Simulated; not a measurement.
**AlGaH (quartet): one geometry, many settings at scale of all distances = 1.135**

Aim: run AlGaH (quartet) at one geometry under a spread of methods and options, and see what each costs and gives.

Method: the settings change from run to run; program: unnamed code, Gaussian basis.

12 further runs of the same task are left out: 9 that didn't finish, 3 set aside as unsound or not needed.

## Step 1: The system

The geometry derives from a PBE0/def2-TZVP stationary point (not a proven minimum). All distances are scaled together. No spin-orbit coupling is included. The filled d shell of Ga may be among the frozen orbitals whatever the setting's name suggests; the logs give the count.

3 atoms, charge 0, spin multiplicity 4.

Atoms are counted from 1 here; the program's logs count them from 0.

Bond lengths: Al1–Ga2 2.620 Å, Ga2–H3 1.769 Å. Angles: Al1–Ga2–H3 180.0°.

## Step 2: MRCISD+Q(3,8)/6-31G

Input file in.yaml:

```yaml
crystal:
  periodic: [false, false, false]
  atoms:
    - {symbol: Al, position_ang: [0.000000, 0.000000, 2.336398]}
    - {symbol: Ga, position_ang: [0.000000, 0.000000, -0.283636]}
    - {symbol: H, position_ang: [0.000000, 0.000000, -2.052761]}
basis:
  gaussian: {orbitals: 6-31G}
magnetization: {spin_polarized: false, initial_magnetization: 3}
correlation: {method: fic_mrcisd_q, electrons: outside_noble_gas, active_space: {window: {electrons: 3, orbitals: 8}}}
scf: {lower_state_search: off}
```

The run is started by

```sh
dft run in.yaml --threads 1 --pin off --events-out ev --progress --plain --max-ram 2393MiB
```

Output, cut to the lines that bear on the results:

```text
Functional definition: HF
  name "HF"
  cite "Fock, Z. Phys. 61, 126 (1930) doi:10.1007/BF01340294"
  parent pbe
[...]
420 factors; integrals over basis functions are off by at most 3.6e-4 eV
[...]
mean field -58920.93614743 eV, -2165.3044653730 hartree, gradient 2.8e-6 eV, S^2 3.750000; 0 other end points of the search recorded, 0 dependent functions left out
reference -58920.93614743 eV, -2165.3044653730 hartree; 24, 21 occupied and 20, 23 virtual orbitals, 420 factors
state -58921.30098001 eV, -2165.3178727230 hartree
contracted CI cycle   1: correlation 0.00000000 eV, 0.0000000000 hartree, residual 6.93e0 eV
contracted CI cycle   2: correlation -1.60202506 eV, -0.0588733351 hartree, residual 1.80e0 eV
contracted CI cycle   3: correlation -1.72120541 eV, -0.0632531321 hartree, residual 5.93e-1 eV
contracted CI cycle   4: correlation -1.73407021 eV, -0.0637259049 hartree, residual 2.33e-1 eV
contracted CI cycle   5: correlation -1.73643683 eV, -0.0638128764 hartree, residual 1.12e-1 eV
contracted CI cycle   6: correlation -1.73688130 eV, -0.0638292104 hartree, residual 4.37e-2 eV
contracted CI cycle   7: correlation -1.73694863 eV, -0.0638316848 hartree, residual 1.54e-2 eV
contracted CI cycle   8: correlation -1.73695771 eV, -0.0638320187 hartree, residual 6.19e-3 eV
contracted CI cycle   9: correlation -1.73695903 eV, -0.0638320671 hartree, residual 2.28e-3 eV
contracted CI cycle  10: correlation -1.73695920 eV, -0.0638320733 hartree, residual 7.39e-4 eV
state -58921.30098001 eV, -2165.3178727230 hartree; corrected -58923.21197785 eV, -2165.3881005984 hartree
Total energy: -58923.21197785 eV, -2165.3881005984 hartree
Checks for a lower state left out: stability, starts, cluster_reference, orbital_swaps, neighbouring_geometries, increment
```

It took 4.2 s on 1 thread of Arm Neoverse V2, shared host.

From the report: 18 determinants; active occupations 0.99, 0.96, 0.96, 0.04, 0.04, 0.01, 0.00, 0.00.

## Step 3: MRCISD+Q(15,9)/STO-3G

Input file in.yaml:

```yaml
crystal:
  periodic: [false, false, false]
  atoms:
    - {symbol: Al, position_ang: [0.000000, 0.000000, 2.336398]}
    - {symbol: Ga, position_ang: [0.000000, 0.000000, -0.283636]}
    - {symbol: H, position_ang: [0.000000, 0.000000, -2.052761]}
basis:
  gaussian: {orbitals: STO-3G}
magnetization: {spin_polarized: false, initial_magnetization: 3}
correlation: {method: fic_mrcisd_q, electrons: valence, active_space: {window: {electrons: 15, orbitals: 9}}}
accuracy: high
```

The command is unchanged.

Output, cut to the lines that bear on the results:

```text
Functional definition: HF
  name "HF"
  cite "Fock, Z. Phys. 61, 126 (1930) doi:10.1007/BF01340294"
  parent pbe
[...]
387 factors; integrals over basis functions are off by at most 1.7e-8 eV
[...]
mean field -58247.16703627 eV, -2140.5439072352 hartree, gradient 8.0e-9 eV, S^2 3.750000; 14 other end points of the search recorded, 0 dependent functions left out
reference -58247.16703627 eV, -2140.5439072352 hartree; 24, 21 occupied and 4, 7 virtual orbitals, 387 factors
state -58247.17017109 eV, -2140.5440224376 hartree
contracted CI cycle   1: correlation 0.00000000 eV, 0.0000000000 hartree, residual 6.47e0 eV
contracted CI cycle   2: correlation -1.75300839 eV, -0.0644218702 hartree, residual 1.60e0 eV
contracted CI cycle   3: correlation -1.85804365 eV, -0.0682818445 hartree, residual 4.71e-1 eV
contracted CI cycle   4: correlation -1.86471903 eV, -0.0685271604 hartree, residual 1.84e-1 eV
[...]
contracted CI cycle   9: correlation -1.86568670 eV, -0.0685627215 hartree, residual 1.85e-3 eV
contracted CI cycle  10: correlation -1.86568680 eV, -0.0685627254 hartree, residual 8.53e-4 eV
contracted CI cycle  11: correlation -1.86568683 eV, -0.0685627264 hartree, residual 3.54e-4 eV
contracted CI cycle  12: correlation -1.86568683 eV, -0.0685627265 hartree, residual 1.73e-4 eV
contracted CI cycle  13: correlation -1.86568683 eV, -0.0685627265 hartree, residual 6.82e-5 eV
contracted CI cycle  14: correlation -1.86568683 eV, -0.0685627265 hartree, residual 2.91e-5 eV
contracted CI cycle  15: correlation -1.86568683 eV, -0.0685627265 hartree, residual 8.59e-6 eV
contracted CI cycle  16: correlation -1.86568683 eV, -0.0685627265 hartree, residual 3.59e-6 eV
state -58247.17017109 eV, -2140.5440224376 hartree; corrected -58249.20913613 eV, -2140.6189530206 hartree
WARN: 3 active orbitals are nearly empty or full. The corrections depend on them more than the energy does, and are more stable in an active space without them
Total energy: -58249.20913613 eV, -2140.6189530206 hartree
```

Wall time 6 s (1 thread of Arm Neoverse V2, shared host); peak memory 0.3 GiB.

From the report: 16 determinants; active occupations 2.00, 2.00, 2.00, 2.00, 2.00, 2.00, 1.00, 1.00, 1.00. The report marks this result as in doubt.

## Step 4: NEVPT2(7,7)/6-31G

Input file in.yaml:

```yaml
crystal:
  periodic: [false, false, false]
  atoms:
    - {symbol: Al, position_ang: [0.000000, 0.000000, 2.336398]}
    - {symbol: Ga, position_ang: [0.000000, 0.000000, -0.283636]}
    - {symbol: H, position_ang: [0.000000, 0.000000, -2.052761]}
basis:
  gaussian: {orbitals: 6-31G}
magnetization: {spin_polarized: false, initial_magnetization: 3}
correlation: {method: sc_nevpt2, electrons: valence, active_space: {window: {electrons: 7, orbitals: 7}, states: [{multiplicity: 4, weights: [1, 0.5]}, {multiplicity: 6, weights: [1]}]}}
```

The command is unchanged.

Output, cut to the lines that bear on the results:

```text
Functional definition: HF
  name "HF"
  cite "Fock, Z. Phys. 61, 126 (1930) doi:10.1007/BF01340294"
  parent pbe
[...]
727 factors; integrals over basis functions are off by at most 7.8e-8 eV
[...]
mean field -58920.93638117 eV, -2165.3044739630 hartree, gradient 1.3e-6 eV, S^2 3.750000; 6 other end points of the search recorded, 0 dependent functions left out
reference -58920.93638117 eV, -2165.3044739630 hartree; 24, 21 occupied and 20, 23 virtual orbitals, 727 factors
state -58921.80573263 eV, -2165.3364220397 hartree
state -58920.21510460 eV, -2165.2779675379 hartree
state -58921.80573263 eV, -2165.3364220397 hartree; corrected -58927.26804422 eV, -2165.5371582881 hartree
state -58920.21510460 eV, -2165.2779675379 hartree; corrected -58925.53742522 eV, -2165.4735592131 hartree
state -58917.36501148 eV, -2165.1732285474 hartree
state -58917.36501148 eV, -2165.1732285474 hartree; corrected -58922.38200551 eV, -2165.3575996777 hartree
Total energy: -58924.96750494 eV, -2165.4526150289 hartree
```

It took 4.8 s on 1 thread of Arm Neoverse V2, shared host.

From the report: 216 determinants; active occupations (of the averaged states) 1.95, 1.57, 1.01, 0.99, 0.80, 0.62, 0.05.

## Step 5: CASSCF(3,6)/cc-pVDZ

Input file in.yaml:

```yaml
crystal:
  periodic: [false, false, false]
  atoms:
    - {symbol: Al, position_ang: [0.000000, 0.000000, 2.336398]}
    - {symbol: Ga, position_ang: [0.000000, 0.000000, -0.283636]}
    - {symbol: H, position_ang: [0.000000, 0.000000, -2.052761]}
basis:
  gaussian: {orbitals: cc-pVDZ}
magnetization: {spin_polarized: false, initial_magnetization: 3}
hamiltonian: {pseudopotentials: {relativity: scalar}}
correlation: {active_space: {window: {electrons: 3, orbitals: 6}, states: [{multiplicity: 4, weights: [0.5, 1, 0.5, 0.5]}], root: 2}}
```

Same command.

Output, cut to the lines that bear on the results:

```text
Functional definition: HF
  name "HF"
  cite "Fock, Z. Phys. 61, 126 (1930) doi:10.1007/BF01340294"
  parent pbe
[...]
947 factors; integrals over basis functions are off by at most 1.7e-7 eV
[...]
mean field -59349.43245805 eV, -2181.0514143432 hartree, gradient 4.0e-6 eV, S^2 3.750000; 4 other end points of the search recorded, 0 dependent functions left out
reference -59349.43245805 eV, -2181.0514143432 hartree; 24, 21 occupied and 26, 29 virtual orbitals, 947 factors
state -59349.69937909 eV, -2181.0612235104 hartree
state -59348.07573057 eV, -2181.0015555278 hartree
state -59348.07573057 eV, -2181.0015555278 hartree
state -59347.97329179 eV, -2180.9977909721 hartree
an earlier search ended where averaged states of different weights were degenerate, so these states were given the mean of their weights and the orbitals were optimised with it
Total energy: -59348.07573057 eV, -2181.0015555278 hartree
Relativity: scalar
```

It took 3.4 s on 1 thread of Arm Neoverse V2, shared host.

From the report: 20 determinants; active occupations (of the averaged states) 1.00, 0.59, 0.59, 0.41, 0.41, 0.00.

## Step 6: CASCI(7,6)/6-31G

Input file in.yaml:

```yaml
crystal:
  periodic: [false, false, false]
  atoms:
    - {symbol: Al, position_ang: [0.000000, 0.000000, 2.336398]}
    - {symbol: Ga, position_ang: [0.000000, 0.000000, -0.283636]}
    - {symbol: H, position_ang: [0.000000, 0.000000, -2.052761]}
basis:
  gaussian: {orbitals: 6-31G}
magnetization: {spin_polarized: false, initial_magnetization: 3}
correlation: {active_space: {window: {electrons: 7, orbitals: 6}, fixed_orbitals: true, states: [{multiplicity: 4, weights: [1, 1, 0.5]}]}}
accuracy: high
scf: {lower_state_search: off}
output: {forces: true}
```

Same command.

Output, cut to the lines that bear on the results:

```text
Functional definition: HF
  name "HF"
  cite "Fock, Z. Phys. 61, 126 (1930) doi:10.1007/BF01340294"
  parent pbe
[...]
744 factors; integrals over basis functions are off by at most 2.0e-8 eV
[...]
mean field -58920.93638123 eV, -2165.3044739650 hartree, gradient 7.1e-8 eV, S^2 3.750000; 0 other end points of the search recorded, 0 dependent functions left out
reference -58920.93638123 eV, -2165.3044739650 hartree; 24, 21 occupied and 20, 23 virtual orbitals, 744 factors
state -58921.13292925 eV, -2165.3116969716 hartree
state -58919.12465519 eV, -2165.2378942611 hartree
state -58918.93545626 eV, -2165.2309413287 hartree
[...]
WARN: the results are in doubt because the space or a class takes a part of the degenerate orbitals at 1.3821 eV
Total energy: -58919.89012503 eV, -2165.2660247588 hartree
Atom 0 at     0.000000     0.000000     2.336398 Å, force    -0.000000    -0.000000    -0.364367 eV/Å
Atom 1 at     0.000000     0.000000    -0.283636 Å, force     0.000000    -0.000000    -1.548726 eV/Å
Atom 2 at     0.000000     0.000000    -2.052761 Å, force     0.000000     0.000000     1.913093 eV/Å
Dipole moment:    -0.000000     0.000000     0.188152 e Å
In doubt: the space or a class takes a part of the degenerate orbitals at 1.3821 eV
Checks for a lower state left out: starts, cluster_reference, orbital_swaps, neighbouring_geometries, increment
```

It took 1.8 s on 1 thread of Arm Neoverse V2, shared host.

From the report: 28 determinants; active occupations (of the averaged states) 2.00, 1.95, 1.04, 0.83, 0.61, 0.58. Mind the lines of doubt at the end of the log.

## Step 7: CASCI(7,5)/6-31G

Input file in.yaml:

```yaml
crystal:
  periodic: [false, false, false]
  atoms:
    - {symbol: Al, position_ang: [0.000000, 0.000000, 2.336398]}
    - {symbol: Ga, position_ang: [0.000000, 0.000000, -0.283636]}
    - {symbol: H, position_ang: [0.000000, 0.000000, -2.052761]}
basis:
  gaussian: {orbitals: 6-31G}
magnetization: {spin_polarized: false, initial_magnetization: 3}
correlation: {active_space: {window: {electrons: 7, orbitals: 5}, fixed_orbitals: true}}
output: {forces: true}
```

Same command.

Output, cut to the lines that bear on the results:

```text
Functional definition: HF
  name "HF"
  cite "Fock, Z. Phys. 61, 126 (1930) doi:10.1007/BF01340294"
  parent pbe
[...]
420 factors; integrals over basis functions are off by at most 3.6e-4 eV
[...]
mean field -58920.93614743 eV, -2165.3044653730 hartree, gradient 2.8e-6 eV, S^2 3.750000; 6 other end points of the search recorded, 0 dependent functions left out
reference -58920.93614743 eV, -2165.3044653730 hartree; 24, 21 occupied and 20, 23 virtual orbitals, 420 factors
state -58920.93614743 eV, -2165.3044653730 hartree
[...]
Total energy: -58920.93614743 eV, -2165.3044653730 hartree
Atom 0 at     0.000000     0.000000     2.336398 Å, force     0.000000     0.000000    -1.895918 eV/Å
Atom 1 at     0.000000     0.000000    -0.283636 Å, force    -0.000000    -0.000000     0.059436 eV/Å
Atom 2 at     0.000000     0.000000    -2.052761 Å, force    -0.000000    -0.000000     1.836482 eV/Å
Dipole moment:    -0.000000    -0.000000    -0.190918 e Å
```

It took 1.2 s on 1 thread of Arm Neoverse V2, shared host.

From the report: 3 determinants; active occupations 2.00, 2.00, 1.00, 1.00, 1.00. With so small a space the active step adds no correlation: the energy is the mean field's.

## Step 8: HF/6-31G

Changes to in.yaml since step 7:

```diff
@@ -9,3 +9,3 @@
 magnetization: {spin_polarized: false, initial_magnetization: 3}
-correlation: {active_space: {window: {electrons: 7, orbitals: 5}, fixed_orbitals: true}}
-output: {forces: true}
+hamiltonian: {xc: hf, pseudopotentials: {relativity: none}}
+output: {forces: true, orbitals: {seedname: orbitals}}
```

The command is unchanged.

Output, cut to the lines that bear on the results:

```text
Functional definition: HF
  name "HF"
  cite "Fock, Z. Phys. 61, 126 (1930) doi:10.1007/BF01340294"
  parent pbe
[...]
420 factors; integrals over basis functions are off by at most 3.6e-4 eV
[...]
mean field -58920.93614743 eV, -2165.3044653730 hartree, gradient 2.1e-5 eV, S^2 3.750000; 0 other end points of the search recorded, 0 dependent functions left out
[...]
reference -58920.93614743 eV, -2165.3044653730 hartree; 24, 21 occupied and 20, 23 virtual orbitals, 420 factors
Total energy: -58920.93614743 eV, -2165.3044653730 hartree
Atom 0 at     0.000000     0.000000     2.336398 Å, force     0.000000     0.000000    -1.895918 eV/Å
Atom 1 at     0.000000     0.000000    -0.283636 Å, force    -0.000000    -0.000000     0.059434 eV/Å
Atom 2 at     0.000000     0.000000    -2.052761 Å, force    -0.000000    -0.000000     1.836484 eV/Å
Dipole moment:    -0.000000    -0.000000    -0.190918 e Å
```

Run time: 0.9 s. Hardware: 1 thread of Arm Neoverse V2, shared host.

## Step 9: CCSDT(Q)/B on ROHF/STO-3G

Input file in.yaml:

```yaml
crystal:
  periodic: [false, false, false]
  atoms:
    - {symbol: Al, position_ang: [0.000000, 0.000000, 2.336398]}
    - {symbol: Ga, position_ang: [0.000000, 0.000000, -0.283636]}
    - {symbol: H, position_ang: [0.000000, 0.000000, -2.052761]}
basis:
  gaussian: {orbitals: STO-3G}
magnetization: {spin_polarized: false, initial_magnetization: 3}
correlation: {method: ccsdt_q_b, electrons: outside_noble_gas}
scf: {lower_state_search: light}
```

Same command.

Output, cut to the lines that bear on the results:

```text
Functional definition: HF
  name "HF"
  cite "Fock, Z. Phys. 61, 126 (1930) doi:10.1007/BF01340294"
  parent pbe
[...]
368 factors; integrals over basis functions are off by at most 3.8e-8 eV
[...]
mean field -58247.16703622 eV, -2140.5439072334 hartree, gradient 4.8e-6 eV, S^2 3.750000; 14 other end points of the search recorded, 0 dependent functions left out
[...]
determinant -58247.16703622 eV, -2140.5439072334 hartree, with singles and doubles -58248.36406435 eV, -2140.5878972057 hartree
determinant -58247.10076834 eV, -2140.5414719335 hartree, with singles and doubles -58248.74499487 eV, -2140.6018961442 hartree
determinant -58247.04413649 eV, -2140.5393907516 hartree, with singles and doubles -58248.22840597 eV, -2140.5829118520 hartree
determinant -58247.16703622 eV, -2140.5439072334 hartree, with singles and doubles -58248.36413680 eV, -2140.5878998683 hartree
determinant -58247.10076834 eV, -2140.5414719335 hartree, with singles and doubles -58248.74464881 eV, -2140.6018834266 hartree
determinant -58247.04413649 eV, -2140.5393907516 hartree, with singles and doubles -58248.22846925 eV, -2140.5829141778 hartree
[...]
19 core orbitals not correlated: weight in the atoms' cores, before any rotation towards them, 0.003 or more for the frozen orbitals, at most 0.002 for the correlated occupied ones
reference -58247.10076834 eV, -2140.5414719335 hartree; 5, 2 occupied and 4, 7 virtual orbitals, 368 factors
second order -0.58172961 eV of doubles, -0.09458179 eV of singles
cycle   1  -0.91635205 eV  change   -2.4e-1 eV  update   5.7e-2
[...]
cycle  12  -1.09075277 eV  change   -5.8e-7 eV  update   3.9e-7
perturbative correction -0.00007557 eV, -0.0000027771 hartree
WARN: the amplitudes ended 0.553 eV above the screening CCSD of this reference; a lower solution may exist
Total energy: -58248.19159667 eV, -2140.5815591355 hartree
```

Wall time 3.6 s (1 thread of Arm Neoverse V2, shared host).

From the report: correlation -1.0908 eV; T1 0.032; largest double amplitude 0.07. The report marks this result as in doubt.

## Step 10: BCCD on UHF/6-31G

Input file in.yaml:

```yaml
crystal:
  periodic: [false, false, false]
  atoms:
    - {symbol: Al, position_ang: [0.000000, 0.000000, 2.336398]}
    - {symbol: Ga, position_ang: [0.000000, 0.000000, -0.283636]}
    - {symbol: H, position_ang: [0.000000, 0.000000, -2.052761]}
basis:
  gaussian: {orbitals: 6-31G}
magnetization: {spin_polarized: true, initial_magnetization: 3}
correlation: {method: bccd, electrons: outside_noble_gas}
accuracy: high
output: {forces: true}
```

The command is unchanged.

Output, cut to the lines that bear on the results:

```text
Functional definition: HF
  name "HF"
  cite "Fock, Z. Phys. 61, 126 (1930) doi:10.1007/BF01340294"
  parent pbe
[...]
744 factors; integrals over basis functions are off by at most 2.0e-8 eV
[...]
mean field -58920.98294397 eV, -2165.3061851141 hartree, gradient 5.0e-8 eV, S^2 3.770234; 10 other end points of the search recorded, 0 dependent functions left out
determinant -58920.98294397 eV, -2165.3061851141 hartree, with singles and doubles -58923.09263387 eV, -2165.3837147879 hartree
determinant -58919.64122808 eV, -2165.2568779646 hartree, with singles and doubles -58921.28700851 eV, -2165.3173592800 hartree
determinant -58918.81430053 eV, -2165.2264889378 hartree, with singles and doubles -58920.76431811 eV, -2165.2981507621 hartree
determinant -58918.63737026 eV, -2165.2199868703 hartree, with singles and doubles -58921.02803757 eV, -2165.3078422733 hartree
19 core orbitals not correlated: weight in the atoms' cores, before any rotation towards them, 0.997 or more for the frozen orbitals, at most 0.001 for the correlated occupied ones
reference -58920.98294397 eV, -2165.3061851141 hartree; 5, 2 occupied and 20, 23 virtual orbitals, 744 factors
second order -1.42513268 eV of doubles, -0.00000000 eV of singles
cycle   1  -2.11509530 eV  change   -6.0e-2 eV  update   2.4e-2
[...]
cycle  26  -2.11242229 eV  change   3.6e-10 eV  update  6.1e-10
[...]
Total energy: -58923.09536626 eV, -2165.3838152016 hartree
Atom 0 at     0.000000     0.000000     2.336398 Å, force     0.000000    -0.000000    -1.265839 eV/Å
Atom 1 at     0.000000     0.000000    -0.283636 Å, force    -0.000000    -0.000000    -0.064121 eV/Å
Atom 2 at     0.000000     0.000000    -2.052761 Å, force     0.000000     0.000000     1.329960 eV/Å
Dipole moment:    -0.000000     0.000000     0.135888 e Å
```

It took 6 s on 1 thread of Arm Neoverse V2, shared host.

From the report: ⟨S²⟩ of the determinant 3.770 (pure quartet: 3.75); correlation -2.1124 eV; largest double amplitude 0.11.

## Step 11: The runs in one table

Where basis and cores are those of an earlier FCI/6-31G run (-58923.2216 eV), and the state is the same kind, the miss against it is given. † marks a result that the program doubts.

```
                                                             level         correlated  functions  energy (eV)  from FCI (meV)   time
                                               MRCISD+Q(3,8)/6-31G  outside noble gas         44  -58923.2120             9.6  4.2 s
                                           MRCISD+Q(15,9)/STO-3G †            valence         28  -58249.2091                    6 s
                        NEVPT2(7,7)/6-31G (mean of several states)            valence         44  -58924.9675                  4.8 s
CASSCF(3,6)/cc-pVDZ (excited root 2 of an average, relativity set)                            50  -59348.0757                  3.4 s
                       CASCI(7,6)/6-31G (mean of several states) †                            44  -58919.8901                  1.8 s
                                                  CASCI(7,5)/6-31G                            44  -58920.9361          2285.5  1.2 s
                                                          HF/6-31G                            44  -58920.9361                  0.9 s
                                       CCSDT(Q)/B on ROHF/STO-3G †  outside noble gas         28  -58248.1916                  3.6 s
                                                 BCCD on UHF/6-31G  outside noble gas         44  -58923.0954           126.2    6 s
```

## Step 12: Summary of results

```
quantity                         value
    runs                             9
quickest               HF/6-31G, 0.9 s
 slowest  MRCISD+Q(15,9)/STO-3G †, 6 s
```

Total energies in different bases, with other cores or another treatment of relativity can't be set against each other. MRCISD+Q(15,9)/STO-3G † took 7 times as long as HF/6-31G; the jobs differ in more than the method. Among the correlated runs with a miss given, it spans +10 to +126 meV. Hartree-Fock, CASSCF and CASCI lack dynamic correlation by design.
